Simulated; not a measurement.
# C₃H₇CdFO: a spread of methods and bases

Aim: run C₃H₇CdFO under a spread of inputs, and see what each costs and gives.

Computed with an electronic-structure code, Gaussian basis. Level: the settings change from run to run.

## (1) The relaxed structure

An earlier PBE0-D4 in a triple-zeta def2 set relaxation fixed the geometry. Cd takes a core potential in def2 sets; no spin-orbit term is included.

SMILES `CC(C)[O][Cd][F]`, 13 atoms, charge 0, spin multiplicity 1.

Atoms are counted from 1 here; the program's logs count them from 0.

Bond lengths: C1–C2 1.519 Å, C1–H7 1.093 Å, C1–H8 1.094 Å, C1–H9 1.098 Å, C2–C3 1.518 Å, C2–O4 1.408 Å, C2–H10 1.103 Å, C3–H11 1.093 Å, C3–H12 1.093 Å, C3–H13 1.091 Å, O4–Cd5 1.958 Å, Cd5–F6 1.932 Å. Angles: C2–C1–H7 111.8°, C2–C1–H8 110.2°, C2–C1–H9 111.0°, H7–C1–H8 108.4°, H7–C1–H9 106.9°, H8–C1–H9 108.5°, C1–C2–C3 111.3°, C1–C2–O4 112.5°, C1–C2–H10 108.0°, C3–C2–O4 107.1°, C3–C2–H10 108.1°, O4–C2–H10 109.7°, C2–C3–H11 110.1°, C2–C3–H12 111.0°, C2–C3–H13 110.1°, H11–C3–H12 108.7°, H11–C3–H13 108.3°, H12–C3–H13 108.6° and more.

Coordinates:

| atom | x (Å) | y (Å) | z (Å) |
| --- | --- | --- | --- |
| C1 | -0.7761 | -0.3053 | 0.8605 |
| C2 | 0.5041 | 0.0301 | 0.1151 |
| C3 | 1.2524 | -1.2268 | -0.2901 |
| O4 | 0.2646 | 0.7660 | -1.0607 |
| Cd5 | -1.0533 | 2.2134 | -1.0936 |
| F6 | -2.3187 | 3.6613 | -1.2773 |
| H7 | -0.5804 | -0.9041 | 1.7537 |
| H8 | -1.4547 | -0.8665 | 0.2114 |
| H9 | -1.2877 | 0.6074 | 1.1947 |
| H10 | 1.1515 | 0.6113 | 0.7927 |
| H11 | 0.6258 | -1.8436 | -0.9394 |
| H12 | 1.5351 | -1.8148 | 0.5869 |
| H13 | 2.1575 | -0.9630 | -0.8389 |

## (2) B97/def2-SVP

Set apart from the defaults: density fitting with def2-universal-jkfit, a point charge of 1.00 e beside it.

Contents of in.yaml:

```yaml
crystal:
  periodic: [false, false, false]
  atoms:
    - {symbol: C, position_ang: [-0.776055, -0.305345, 0.860509]}
    - {symbol: C, position_ang: [0.504113, 0.030069, 0.115147]}
    - {symbol: C, position_ang: [1.252438, -1.226778, -0.290110]}
    - {symbol: O, position_ang: [0.264584, 0.765984, -1.060678]}
    - {symbol: Cd, position_ang: [-1.053275, 2.213420, -1.093618]}
    - {symbol: F, position_ang: [-2.318673, 3.661306, -1.277266]}
    - {symbol: H, position_ang: [-0.580430, -0.904131, 1.753679]}
    - {symbol: H, position_ang: [-1.454711, -0.866495, 0.211385]}
    - {symbol: H, position_ang: [-1.287721, 0.607414, 1.194698]}
    - {symbol: H, position_ang: [1.151542, 0.611269, 0.792688]}
    - {symbol: H, position_ang: [0.625810, -1.843630, -0.939383]}
    - {symbol: H, position_ang: [1.535149, -1.814794, 0.586851]}
    - {symbol: H, position_ang: [2.157528, -0.962989, -0.838902]}
basis:
  gaussian: {orbitals: def2-SVP, fitting: {mean_field: def2-universal-jkfit}, point_charges: [{charge: 1.00, position_ang: [6.507, -0.758, 0.198]}]}
hamiltonian: {xc: {name: B97}}
output: {forces: true}
```

Command:

```
dft run in.yaml --threads 4 --pin off --events-out ev --progress --plain --max-ram 11315MiB
```

The log of the run:

```text
Functional definition: B97
  name "B97"
  cite "Becke, J. Chem. Phys. 107, 8554 (1997) doi:10.1063/1.475007"
  parameter cx = 0.1943
  parameter cx0 = 0.8094
  parameter cx1 = 0.5073
  parameter cx2 = 0.7481
  parameter css0 = 0.1737
  parameter css1 = 2.3487
  parameter css2 = -2.4868
  parameter cos0 = 0.9454
  parameter cos1 = 0.7471
  parameter cos2 = -4.5961
  exchange = spin_sum(e_x_unif_s*poly(b97_u_x, cx0, cx1, cx2)) + cx*exact_x
  correlation = spin_sum(e_c_pw_same_spin*poly(b97_u_same, css0, css1, css2))
      + integral(e_c_pw_opposite_spin*poly(b97_u_opposite, cos0, cos1, cos2))
760 factors; integrals over basis functions are off by at most 2.3e-1 eV
mean field evaluation 1: about -12532.2030 eV, gradient 7.7e1 eV
mean field evaluation 2: about -12484.5293 eV, gradient 1.7e2 eV
mean field evaluation 4: about -12544.9561 eV, gradient 1.3e1 eV
mean field evaluation 8: about -12545.2351 eV, gradient 7.6e-2 eV
mean field evaluation 16: about -12545.2281 eV, gradient 2.8e-5 eV
mean field -12545.22805427 eV, -461.0286275334 hartree, gradient 2.8e-5 eV, S^2 0.000000; 0 other end points of the search recorded, 0 dependent functions left out
the calculation of the forces begins
reference -12545.22808627 eV, -461.0286287096 hartree; 31, 31 occupied and 105, 105 virtual orbitals, 760 factors
Total energy: -12545.22808627 eV, -461.0286287096 hartree
Atom 0 at    -0.776055    -0.305345     0.860509 Å, force    -0.000206    -0.009422     0.112893 eV/Å
Atom 1 at     0.504113     0.030069     0.115147 Å, force    -0.157808     0.206431    -0.404700 eV/Å
Atom 2 at     1.252438    -1.226778    -0.290110 Å, force     0.033304    -0.090214     0.119379 eV/Å
Atom 3 at     0.264584     0.765984    -1.060678 Å, force     0.372603    -0.239604    -0.031098 eV/Å
Atom 4 at    -1.053275     2.213420    -1.093618 Å, force    -0.394773     0.421959    -0.129315 eV/Å
Atom 5 at    -2.318673     3.661306    -1.277266 Å, force     0.015181     0.004722     0.014169 eV/Å
Atom 6 at    -0.580430    -0.904131     1.753679 Å, force     0.015457    -0.198983     0.312588 eV/Å
Atom 7 at    -1.454711    -0.866495     0.211385 Å, force    -0.225521    -0.172919    -0.181886 eV/Å
Atom 8 at    -1.287721     0.607414     1.194698 Å, force    -0.153003     0.234782     0.094638 eV/Å
Atom 9 at     1.151542     0.611269     0.792688 Å, force     0.247962     0.195112     0.315034 eV/Å
Atom 10 at     0.625810    -1.843630    -0.939383 Å, force    -0.138807    -0.198762    -0.219330 eV/Å
Atom 11 at     1.535149    -1.814794     0.586851 Å, force     0.080817    -0.259599     0.299130 eV/Å
Atom 12 at     2.157528    -0.962989    -0.838902 Å, force     0.330019     0.107317    -0.285356 eV/Å
Dipole moment:    -0.036173    -0.240777     0.240331 e Å
```

Run time: 2.7 s. Hardware: 4 threads of Intel Xeon Platinum 8488C, shared host; peak memory 0.33 GiB.

Largest force 0.592 eV/Å, dipole 1.64 D.

## (3) PBE-QIDH/def2-mTZVP

Set apart from the defaults: charge +1, multiplicity 2, atoms shaken by 0.15 Å, relativity set to none.

Contents of in.yaml:

```yaml
crystal:
  periodic: [false, false, false]
  atoms:
    - {symbol: C, position_ang: [-0.875120, -0.477254, 0.666042]}
    - {symbol: C, position_ang: [0.488011, 0.071069, 0.012681]}
    - {symbol: C, position_ang: [1.392687, -1.325607, -0.191056]}
    - {symbol: O, position_ang: [0.156706, 0.597894, -0.971265]}
    - {symbol: Cd, position_ang: [-1.202809, 2.354910, -1.081059]}
    - {symbol: F, position_ang: [-2.226951, 3.689055, -1.412909]}
    - {symbol: H, position_ang: [-0.390258, -1.026324, 1.509228]}
    - {symbol: H, position_ang: [-1.278100, -0.889732, 0.460080]}
    - {symbol: H, position_ang: [-1.154917, 0.882784, 1.123967]}
    - {symbol: H, position_ang: [1.009137, 0.449905, 0.713561]}
    - {symbol: H, position_ang: [0.242931, -1.795028, -0.821260]}
    - {symbol: H, position_ang: [1.346007, -1.946589, 0.470892]}
    - {symbol: H, position_ang: [1.944331, -0.946586, -0.783834]}
basis:
  gaussian: {orbitals: def2-mTZVP}
total_charge: 1
magnetization: {spin_polarized: true, initial_magnetization: 1}
hamiltonian: {xc: {name: PBE-QIDH}, pseudopotentials: {relativity: none}}
```

Launched as before.

The log of the run:

```text
Functional definition: PBE-QIDH
  name "PBE-QIDH"
  cite "Brémond, Sancho-García, Pérez-Jiménez & Adamo, J. Chem. Phys. 141, 031101 (2014) doi:10.1063/1.4890314"
  cite "Perdew, Burke & Ernzerhof, Phys. Rev. Lett. 77, 3865 (1996) doi:10.1103/PhysRevLett.77.3865"
  parameter a = 3^(-1/3)
  parameter c = 1/3
  exchange = (1 - a)*pbe_x + a*exact_x
  correlation = (1 - c)*pbe_c + c*(mp2_os + mp2_ss)
1515 factors; integrals over basis functions are off by at most 9.7e-4 eV
mean field evaluation 1: about -12483.6279 eV, gradient 6.3e1 eV
mean field evaluation 2: about -12483.8222 eV, gradient 6.3e1 eV
mean field evaluation 4: about -12499.2485 eV, gradient 8.0e0 eV
mean field evaluation 8: about -12499.5606 eV, gradient 9.5e-1 eV
mean field evaluation 16: about -12499.7192 eV, gradient 3.7e-1 eV
mean field evaluation 32: about -12499.5663 eV, gradient 4.6e0 eV
mean field -12499.85738687 eV, -459.3612862600 hartree, gradient 3.3e-6 eV, S^2 0.769137; 2 other end points of the search recorded, 0 dependent functions left out
5 core orbitals not correlated: weight in the atoms' cores, before any rotation towards them, 1.000 or more for the frozen orbitals, at most 0.000 for the correlated occupied ones
reference -12499.85740238 eV, -459.3612868297 hartree; 26, 25 occupied and 123, 124 virtual orbitals, 1515 factors
second order -31.15921644 eV of doubles, -0.00000000 eV of singles
Total energy: -12510.24380786 eV, -459.7429801909 hartree
```

It took 11 s on 4 threads of Intel Xeon Platinum 8488C, shared host; peak memory 0.65 GiB.

⟨S²⟩ 0.769.

## (4) revPBE/def2-mTZVPP

Set apart from the defaults: D3(BJ) with three-body dispersion, the search for lower states set to full.

Contents of in.yaml:

```yaml
crystal:
  periodic: [false, false, false]
  atoms:
    - {symbol: C, position_ang: [-0.776055, -0.305345, 0.860509]}
    - {symbol: C, position_ang: [0.504113, 0.030069, 0.115147]}
    - {symbol: C, position_ang: [1.252438, -1.226778, -0.290110]}
    - {symbol: O, position_ang: [0.264584, 0.765984, -1.060678]}
    - {symbol: Cd, position_ang: [-1.053275, 2.213420, -1.093618]}
    - {symbol: F, position_ang: [-2.318673, 3.661306, -1.277266]}
    - {symbol: H, position_ang: [-0.580430, -0.904131, 1.753679]}
    - {symbol: H, position_ang: [-1.454711, -0.866495, 0.211385]}
    - {symbol: H, position_ang: [-1.287721, 0.607414, 1.194698]}
    - {symbol: H, position_ang: [1.151542, 0.611269, 0.792688]}
    - {symbol: H, position_ang: [0.625810, -1.843630, -0.939383]}
    - {symbol: H, position_ang: [1.535149, -1.814794, 0.586851]}
    - {symbol: H, position_ang: [2.157528, -0.962989, -0.838902]}
basis:
  gaussian: {orbitals: def2-mTZVPP}
hamiltonian: {xc: {name: revPBE}, dispersion: d3bjatm}
scf: {lower_state_search: full}
```

The command is unchanged.

The log of the run:

```text
Functional definition: revPBE
  name "revPBE"
  cite "Zhang & Yang, Phys. Rev. Lett. 80, 890 (1998) doi:10.1103/PhysRevLett.80.890"
  cite "Perdew, Burke & Ernzerhof, Phys. Rev. Lett. 77, 3865 (1996) doi:10.1103/PhysRevLett.77.3865"
  parameter kappa = 1.245
  parameter beta = 0.06672455060314922
  exchange = pbe_x(kappa = kappa, mu = beta*pi^2/3)
  correlation = pbe_c(beta = beta)
1630 factors; their error is unknown
mean field evaluation 1: about -12536.1740 eV, gradient 9.9e1 eV
mean field evaluation 2: about -12362.7860 eV, gradient 2.6e2 eV
mean field evaluation 4: about -12555.1902 eV, gradient 3.1e1 eV
mean field evaluation 8: about -12556.6081 eV, gradient 5.2e-1 eV
mean field evaluation 16: about -12556.5730 eV, gradient 1.1e-3 eV
mean field evaluation 32: about -12556.5618 eV, gradient 4.3e0 eV
mean field evaluation 64: about -12556.5730 eV, gradient 3.2e-4 eV
mean field -12556.57303805 eV, -461.4455479974 hartree, gradient 6.4e-5 eV, S^2 0.000000; 2 other end points of the search recorded, 0 dependent functions left out
reference -12556.57309936 eV, -461.4455502507 hartree; 31, 31 occupied and 142, 142 virtual orbitals, 1630 factors
Total energy: -12557.26844145 eV, -461.4711036011 hartree
```

Wall time 2.4 s (4 threads of Intel Xeon Platinum 8488C, shared host); peak memory 0.25 GiB.

(Part 1 of 2 ends here.)
